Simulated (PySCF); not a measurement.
# GePH4Cl (SMILES [PH2][GeH2][Cl]) at BLYP/aug-cc-pVDZ

What is the vertical singlet–triplet gap of GePH4Cl at BLYP/aug-cc-pVDZ? The job is set up through a Python script.

The calculation is run with PySCF 2.14.0.

### 1 The structure to begin with

The species is GePH4Cl (7 atoms), meant as a singlet with charge 0. SMILES: `[PH2][GeH2][Cl]`. Geometry: a GFN2-xTB relaxation, a rough one for these elements and not checked as a minimum. This is one conformer, not always the lowest.

Bond lengths: P1–Ge2 2.310 Å, Ge2–Cl3 2.108 Å, P1–H4 1.390 Å, P1–H5 1.391 Å, Ge2–H6 1.526 Å, Ge2–H7 1.522 Å. Angles: P1–Ge2–Cl3 109.3°, P1–Ge2–H6 117.5°, P1–Ge2–H7 112.5°, Cl3–Ge2–H6 105.7°, Cl3–Ge2–H7 106.2°, Ge2–P1–H4 92.6°, Ge2–P1–H5 92.2°, H6–Ge2–H7 105.0°, H4–P1–H5 92.5°.

### 2 A single-point energy at BLYP/aug-cc-pVDZ

input.py reads:

```python
# [PH2][GeH2][Cl]
from pyscf import gto, dft

molecule = gto.Mole()
molecule.atom = [
    ('P', (-0.848280, 0.159240, -1.350800)),
    ('Ge', (0.627510, -0.161770, 0.396700)),
    ('Cl', (1.884440, 1.522000, 0.563350)),
    ('H', (-1.663390, -0.887510, -0.937300)),
    ('H', (-1.581720, 1.096660, -0.630550)),
    ('H', (0.036210, -0.374130, 1.787390)),
    ('H', (1.545220, -1.354480, 0.171220)),
]
molecule.max_memory = 1860
molecule.spin = 0
molecule.basis = 'aug-cc-pvdz'
molecule.verbose = 4
molecule.build()

mf = dft.RKS(molecule, xc='blyp')
mf.grids.level = 3
mf.conv_tol = 1e-10
mf.kernel()
if not mf.converged:
    mf = mf.newton().run(mf.mo_coeff, mf.mo_occ)

e_tot = mf.e_tot
print('E = %.10f Eh' % e_tot)
```

Run with:

```bash
OMP_NUM_THREADS=1 python input.py
```

What it wrote:

```text
PySCF version 2.14.0

[INPUT] num. atoms = 7
[INPUT] num. electrons = 68
[INPUT] charge = 0
[INPUT] spin (= nelec alpha-beta = 2S) = 0
[INPUT] symmetry False subgroup None
[INPUT] Mole.unit = angstrom
[INPUT] Symbol           X                Y                Z      unit          X                Y                Z       unit  Magmom
[INPUT]  1 P     -0.848280000000   0.159240000000  -1.350800000000 AA   -1.603016876946   0.300919988076  -2.552642049062 Bohr   0.0
[INPUT]  2 Ge     0.627510000000  -0.161770000000   0.396700000000 AA    1.185822040426  -0.305700995171   0.749654353615 Bohr   0.0
[INPUT]  3 Cl     1.884440000000   1.522000000000   0.563350000000 AA    3.561075498175   2.876163161588   1.064577212274 Bohr   0.0
[INPUT]  4 H     -1.663390000000  -0.887510000000  -0.937300000000 AA   -3.143351538340  -1.677150832813  -1.771240296555 Bohr   0.0
[INPUT]  5 H     -1.581720000000   1.096660000000  -0.630550000000 AA   -2.989017605747   2.072387051766  -1.191566807844 Bohr   0.0
[INPUT]  6 H      0.036210000000  -0.374130000000   1.787390000000 AA    0.068426982971  -0.707003234984   3.377677577786 Bohr   0.0
[INPUT]  7 H      1.545220000000  -1.354480000000   0.171220000000 AA    2.920042602200  -2.559596241201   0.323558907048 Bohr   0.0

nuclear repulsion = 346.51207495192
number of shells = 45
number of NR pGTOs = 230
number of NR cGTOs = 126
basis = aug-cc-pvdz
ecp = {}

******** <class 'pyscf.dft.rks.RKS'> ********
method = RKS
initial guess = minao
damping factor = 0
level_shift factor = 0
DIIS = <class 'pyscf.scf.diis.CDIIS'>
diis_start_cycle = 1
diis_space = 8
diis_damp = 0
SCF conv_tol = 1e-10
SCF conv_tol_grad = None
SCF max_cycles = 50
direct_scf = True
direct_scf_tol = 1e-13
XC library pyscf.dft.libxc version 7.0.0
    S. Lehtola, C. Steigemann, M. J.T. Oliveira, and M. A.L. Marques.,  SoftwareX 7, 1–5 (2018)
XC functionals = blyp
    A. D. Becke.,  Phys. Rev. A 38, 3098 (1988)
    C. Lee, W. Yang, and R. G. Parr.,  Phys. Rev. B 37, 785 (1988)
    B. Miehlich, A. Savin, H. Stoll, and H. Preuss.,  Chem. Phys. Lett. 157, 200 (1989)
radial grids:
    Treutler-Ahlrichs [JCP 102, 346 (1995); DOI:10.1063/1.469408] (M4) radial grids

becke partition: Becke, JCP 88, 2547 (1988); DOI:10.1063/1.454033
pruning grids: <function nwchem_prune>
grids dens level: 3
symmetrized grids: False
atomic radii adjust function: <function treutler_atomic_radii_adjust>
small_rho_cutoff = 0
Set gradient conv threshold to 1e-05
Initial guess from minao.
tot grids = 97936
init E= -2880.54363321059
  HOMO = -0.272332102096239  LUMO = -0.0646804870581268  gap/eV = 5.65049
cycle= 1 E= -2880.96886758039  delta_E= -0.425  |g|= 0.367  |ddm|= 2.71
  HOMO = -0.219176917981974  LUMO = -0.0526959990876019  gap/eV = 4.53018
cycle= 2 E= -2880.91719578915  delta_E= 0.0517  |g|= 0.544  |ddm|= 1.13
  HOMO = -0.240873734729761  LUMO = -0.0477924143438142  gap/eV = 5.25401
cycle= 3 E= -2881.00124043914  delta_E= -0.084  |g|= 0.0777  |ddm|= 0.667
  HOMO = -0.245616729188965  LUMO = -0.0526056560863783  gap/eV = 5.25210
cycle= 4 E= -2881.00352645682  delta_E= -0.00229  |g|= 0.0138  |ddm|= 0.145
  HOMO = -0.245392235331712  LUMO = -0.0522380688629607  gap/eV = 5.25599
cycle= 5 E= -2881.00359354574  delta_E= -6.71e-05  |g|= 0.00336  |ddm|= 0.0187
  HOMO = -0.245621230123364  LUMO = -0.0523372266790423  gap/eV = 5.25953
cycle= 6 E= -2881.00359765779  delta_E= -4.11e-06  |g|= 0.000934  |ddm|= 0.00604
  HOMO = -0.245508299588498  LUMO = -0.0522704264647245  gap/eV = 5.25827
cycle= 7 E= -2881.00359802369  delta_E= -3.66e-07  |g|= 0.000216  |ddm|= 0.00176
  HOMO = -0.245511790492357  LUMO = -0.0522654169271011  gap/eV = 5.25850
cycle= 8 E= -2881.00359803952  delta_E= -1.58e-08  |g|= 5.38e-05  |ddm|= 0.000359
  HOMO = -0.245510625025508  LUMO = -0.0522685223483883  gap/eV = 5.25839
cycle= 9 E= -2881.00359804055  delta_E= -1.03e-09  |g|= 1.4e-05  |ddm|= 8.88e-05
  HOMO = -0.245511921393087  LUMO = -0.0522687513064368  gap/eV = 5.25841
cycle= 10 E= -2881.00359804063  delta_E= -8e-11  |g|= 2.85e-06  |ddm|= 2.48e-05
  HOMO = -0.245511514079078  LUMO = -0.0522685711457656  gap/eV = 5.25841
Extra cycle  E= -2881.00359804063  delta_E= 4.55e-12  |g|= 3.25e-06  |ddm|= 8.05e-06
converged SCF energy = -2881.00359804063
E = -2881.0035980406 Eh
```

It took 23 s on 1 thread of Arm Neoverse N1, shared host; peak memory 0.7 GiB.

### 3 The triplet

input.py reads:

```python
from pyscf import gto, dft

molecule = gto.M(
    atom='''
P   -0.848280   0.159240  -1.350800
Ge   0.627510  -0.161770   0.396700
Cl   1.884440   1.522000   0.563350
H   -1.663390  -0.887510  -0.937300
H   -1.581720   1.096660  -0.630550
H    0.036210  -0.374130   1.787390
H    1.545220  -1.354480   0.171220
''',
    verbose=3,
    spin=2,
    basis='aug-cc-pvdz',
    max_memory=1860,
)

ks = dft.UKS(molecule)
ks.xc = 'blyp'
ks.conv_tol = 1e-10
ks.grids.level = 3
ks.kernel()
if not ks.converged:
    ks = ks.newton().run(ks.mo_coeff, ks.mo_occ)

e_tot = ks.e_tot
print('E(%s) = %.9f' % ('BLYP', e_tot))
```

Run with:

```bash
OMP_NUM_THREADS=1 python input.py
```

What it wrote:

```text
WARN: HOMO -0.0646804870581268 >= LUMO -0.272332102096239

WARN: HOMO -0.104508363245168 >= LUMO -0.176468095794055

WARN: HOMO -0.0693204378721592 >= LUMO -0.243733753974477

WARN: HOMO -0.0764300434523484 >= LUMO -0.253678878135106

WARN: HOMO -0.0768502113164167 >= LUMO -0.251721633558762

WARN: HOMO -0.0762062139584905 >= LUMO -0.250936079114332

WARN: HOMO -0.0761644968623409 >= LUMO -0.249690942650834

WARN: HOMO -0.0766376848556432 >= LUMO -0.250053793833789

WARN: HOMO -0.0764842837980262 >= LUMO -0.249775260374962

WARN: HOMO -0.0765244259274938 >= LUMO -0.249787795040756

WARN: HOMO -0.0765337997486752 >= LUMO -0.249798039427337

WARN: HOMO -0.0765281562328428 >= LUMO -0.249790418364435

WARN: HOMO -0.0765285630221531 >= LUMO -0.24979176324911

WARN: HOMO -0.0765290683302715 >= LUMO -0.249792037360102

WARN: HOMO -0.0765290379652805 >= LUMO -0.249792198267826

converged SCF energy = -2880.81878576502  <S^2> = 2.00338  2S+1 = 3.0022525
E(BLYP) = -2880.818785765
```

Run time: 47 s. Hardware: 1 thread of Arm Neoverse N1, shared host; peak memory 0.73 GiB.

### 4 What came out

At BLYP/aug-cc-pVDZ:

| quantity | value |
| --- | --- |
| singlet: total energy | -2881.00360 Eh |
| singlet: dipole moment | 2.00 D |
| singlet: HOMO energy | -6.68 eV |
| singlet: LUMO energy | -1.42 eV |
| singlet: HOMO–LUMO gap | 5.26 eV |
| triplet: total energy | -2880.81879 Eh |
| triplet: dipole moment | 1.84 D |
| triplet: HOMO energy (highest over α and β) | -2.08 eV |
| triplet: ⟨S²⟩ | 2.003 |
| vertical energy of the triplet above the singlet | 5.029 eV |

In words: At this shape the triplet lies 5.03 eV (485 kJ/mol) above the singlet. Mulliken charges (singlet) run from -0.70 on P1 to +0.41 on H7; in a basis this large or diffuse they mean little.
